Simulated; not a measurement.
# YSi2Ru2 (I4/mmm): relaxation of cell and ions, by script

What cell does YSi2Ru2 (I4/mmm) relax to? The task is a relaxation of cell and ions, for YSi2Ru2 (I4/mmm).

The COD entry's cell or inner coordinates are ideal or old and differ from later refinements, so a difference from it is no clean test against experiment.

Computed with an electronic-structure code, driven from Python. Level of theory: DFT LDA, plane waves, PAW.

## (1) The structure

It takes space group I4/mmm (No. 139, tetragonal). The conventional cell has a = 4.156 Å, b = 4.156 Å, c = 9.537 Å, α = 90.00°, β = 90.00°, γ = 90.00°. Y (site symmetry 4/mmm) has 8 Ru at 3.16 Å and 10 Si at 3.17 to 3.58 Å in its first shell of neighbours. Si (site symmetry 4mm) is surrounded by 1 Si at 2.38 Å and 4 Ru at 2.40 Å and 5 Y at 3.17 to 3.58 Å. Ru (site symmetry -4m2) has 4 Si at 2.40 Å in its first shell of neighbours.

No structure file is read: the coordinates are typed or built in the script.

## (2) The script

Contents of run_vcrelax.py:

```python
"""Relax cell and ions of YSi2Ru2."""

import argparse
import json

import dft
from ase import Atoms
from ase.data import atomic_numbers
from ase.neighborlist import neighbor_list
import numpy as np
import spglib

parser = argparse.ArgumentParser(description="Relax cell and ions of YSi2Ru2.")
parser.add_argument("--cutoff-ev", type=float, required=True, help="plane-wave cutoff (eV)")
parser.add_argument("--xc", default="lda", help="exchange-correlation functional")
parser.add_argument("--kmesh", type=int, nargs=3, default=[10, 10, 10], help="k-point sampling")
parser.add_argument("--filling", required=True, help="how the bands are filled")
parser.add_argument("--smearing-width", type=float, default=0.1, help="smearing width (eV)")
parser.add_argument("--scf-tol", type=float, default=1e-10, help="SCF tolerance (eV)")
parser.add_argument("--force-tol", type=float, default=0.005, help="force threshold (eV/A)")
args = parser.parse_args()

def edges_and_angles(cell):
    cell = np.asarray(cell)
    a, b, c = np.linalg.norm(cell, axis=1)
    cosines = cell[1] @ cell[2] / (b * c), cell[0] @ cell[2] / (a * c), cell[0] @ cell[1] / (a * b)
    return (a, b, c, *np.degrees(np.arccos(cosines)))


def main() -> None:
    atoms = Atoms(
        ["Y", "Si", "Si", "Ru", "Ru"],
        scaled_positions=[
            (0.0, 0.0, 0.0),
            (0.375, 0.375, 0.0),
            (0.625, 0.625, 0.0),
            (0.75, 0.25, 0.5),
            (0.25, 0.75, 0.5),
        ],
        cell=[
            (-2.07785, 2.07785, 4.76855),
            (2.07785, -2.07785, 4.76855),
            (2.07785, 2.07785, -4.76855),
        ],
        pbc=True,
    )
    ysi2ru2 = dft.Crystal.from_ase(atoms)

    # every cell quantity that the symmetry leaves free
    calculation = (
        ysi2ru2.calculation()
        .basis(args.cutoff_ev)
        .functional(args.xc)
        .kpoints(*args.kmesh)
        .occupations(args.filling, width=args.smearing_width)
        .scf(tolerance=args.scf_tol)
        .relax(force_tolerance=args.force_tol, max_steps=100, cell=True)
    )
    done = calculation.run(events_out="events.ndjson")
    with open("events.ndjson") as stream:
        events = [json.loads(line) for line in stream]
    steps = [e["data"] for e in events if e["event"] == "relax_step"]
    summary = done.report
    print("step   energy (eV)     max comp. (eV/A)   P (GPa)  SCF")
    for s in steps:
        print(f"{s['step']:4d} {s['lagrangian_ev']:15.5f} {s['allowed_force_max_ev_ang']:12.4f} {s['pressure_gpa']:10.3f} {s['n_scf']:5d}")

    first, last = steps[0], steps[-1]
    symbols = [site.symbol for site in done.lattice.sites]
    print(f"energy gained {first['lagrangian_ev'] - last['lagrangian_ev']:.4f} eV in {len(steps) - 1} steps")
    for label, vectors in (("before", first["cell_ang"]), ("after", done.lattice.cell_ang)):
        print(label, "a b c (A) {:.4f} {:.4f} {:.4f}  angles {:.2f} {:.2f} {:.2f}".format(*edges_and_angles(vectors)), f" V = {abs(np.linalg.det(vectors)):.3f} A^3")
    print("final stress xx yy zz (GPa, compression positive):", np.round(np.diag(summary["stress_gpa"]), 3) + 0.0)

    fractions = [site.position_frac for site in done.lattice.sites]
    numbers = [atomic_numbers[s] for s in symbols]
    for tolerance in (1e-3, 1e-2, 1e-1):
        print(f"space group at {tolerance} A:", spglib.get_spacegroup((done.lattice.cell_ang, fractions, numbers), symprec=tolerance))

    change = np.array(last["positions_ang"]) @ np.linalg.inv(last["cell_ang"]) - np.array(first["positions_ang"]) @ np.linalg.inv(first["cell_ang"])
    moved = np.linalg.norm(change @ np.array(last["cell_ang"]), axis=1)
    print("displacement within the cell, strain taken out (A):", " ".join(f"{s}:{d:.3f}" for s, d in zip(symbols, moved)))

    final = Atoms(symbols, positions=last["positions_ang"], cell=done.lattice.cell_ang, pbc=True)
    i, j, d = neighbor_list("ijd", final, 4.5)
    print("neighbours within 1.15 times the shortest distance of each atom (A)")
    for atom in range(len(final)):
        near = [m for m in np.argsort(d) if i[m] == atom]
        shell = [m for m in near if d[m] < 1.15 * d[near[0]]]
        print(f"{symbols[atom]}{atom} ({len(shell)}):", ", ".join(f"{symbols[j[m]]} {d[m]:.3f}" for m in shell))

    print("atom   start x y z (A)              end x y z (A)")
    for symbol, a, b in zip(symbols, first["positions_ang"], last["positions_ang"]):
        print(f"{symbol:3s}", " ".join(f"{v:8.4f}" for v in a), "  ", " ".join(f"{v:8.4f}" for v in b))

    print("%-22s %14.5f eV" % ("F = E - TS", summary["free_energy_ev"]))
    print("%-22s %14.5f eV" % ("E", summary["internal_energy_ev"]))
    print("%-22s %14.5f eV" % ("Harris-Foulkes", summary["harris_foulkes_ev"]))
    print("%-22s %14.5f eV" % ("Fermi level", summary["fermi_energy_ev"]))


if __name__ == "__main__":
    main()
```

## (3) The input behind the calls

The package turns the script's settings into the engine's input:

```yaml
crystal:
  lattice:
    - [-2.07785, 2.07785, 4.76855]
    - [2.07785, -2.07785, 4.76855]
    - [2.07785, 2.07785, -4.76855]
  atoms:
    - { symbol: "Y", position: [0.0, 0.0, 0.0] }
    - { symbol: Si, position: [0.375, 0.37499999999999994, 0.0] }
    - { symbol: Si, position: [0.625, 0.625, 0.0] }
    - { symbol: Ru, position: [0.7500000000000001, 0.24999999999999994, 0.5] }
    - { symbol: Ru, position: [0.25, 0.75, 0.5] }
basis:
  ecutwfc: 510.0
kpoints:
  mp_grid:
    grid: [10, 10, 10]
hamiltonian:
  xc: lda
scf:
  convergence:
    dr2_threshold: 1.0e-10
  occupations:
    method: fermi_dirac
    width: 0.1
relax:
  f_tol: 0.005
  max_steps: 100
  cell: {}
```

## (4) Launch

The run is started by

```sh
python run_vcrelax.py --cutoff-ev 510.0 --filling Fermi-Dirac
```

Without the output at hand: what should come out? Wanted: free energy; moves of the relaxation; energy gained; last largest force component; relaxed conventional cell; space group at the end.

The runs gave:

| quantity | value |
| --- | --- |
| free energy | -16484.1771 eV (-3296.8354 eV/atom) |
| moves of the relaxation | 3 |
| energy gained (ahead of the last change of basis) | 28.1 meV/atom |
| last largest force component | 0.0022 eV/Å |
| relaxed conventional cell | a = 4.107 Å, b = 4.107 Å, c = 9.442 Å, α = 90.00°, β = 90.00°, γ = 90.00° |
| space group at the end | I4/mmm |

Measured lattice constant a of YSi2Ru2: 4.158 Å (quoted in “Revealing the intrinsic electronic structure and complex fermiology of YRu2Si2 using angle-resolved photoemission spectroscopy”, 2023, arxiv:2304.07871). This calculation gives 4.107 Å (-1.2 %). A measured lattice constant c of YSi2Ru2 is 9.546 Å (quoted in “Revealing the intrinsic electronic structure and complex fermiology of YRu2Si2 using angle-resolved photoemission spectroscopy”, 2023, arxiv:2304.07871); the calculated 9.442 Å misses it by -1.1 %. That is the cell relaxed with LDA, without thermal expansion or zero-point motion. The volume shrank by 3.3 % over 3 moves, and the space group stayed I4/mmm. Notes:
- Only differences from the Fermi energy are physical; the zero of the scale is a convention.
- Energies along a relaxation are free energies. Rows at an unchanged volume are solved on a plane-wave basis chosen afresh for that cell, so the energy jumps there and such rows are no steps of the walk.
- Edges and angles that the script prints are those of the cell as typed, here a primitive one.
- Of the deposited cell: the entry's cell lengths or inner coordinates differ somewhat from later room-temperature determinations.

**Sources of the measured values.**

“Revealing the intrinsic electronic structure and complex fermiology of YRu2Si2 using angle-resolved photoemission spectroscopy”, 2023, arxiv:2304.07871 quotes, for a bulk crystal of YSi2Ru2: lattice constant a 4.158 ± 0.0006 Å; lattice constant c 9.546 ± 0.002 Å.

Cost: of two timed runs behind this (inputs of 5 atoms), the shorter took 96 s of wall time and the longer 97 s, on one thread of Arm Neoverse V1. The hosts were shared, so the times are rough. The program was a development build.
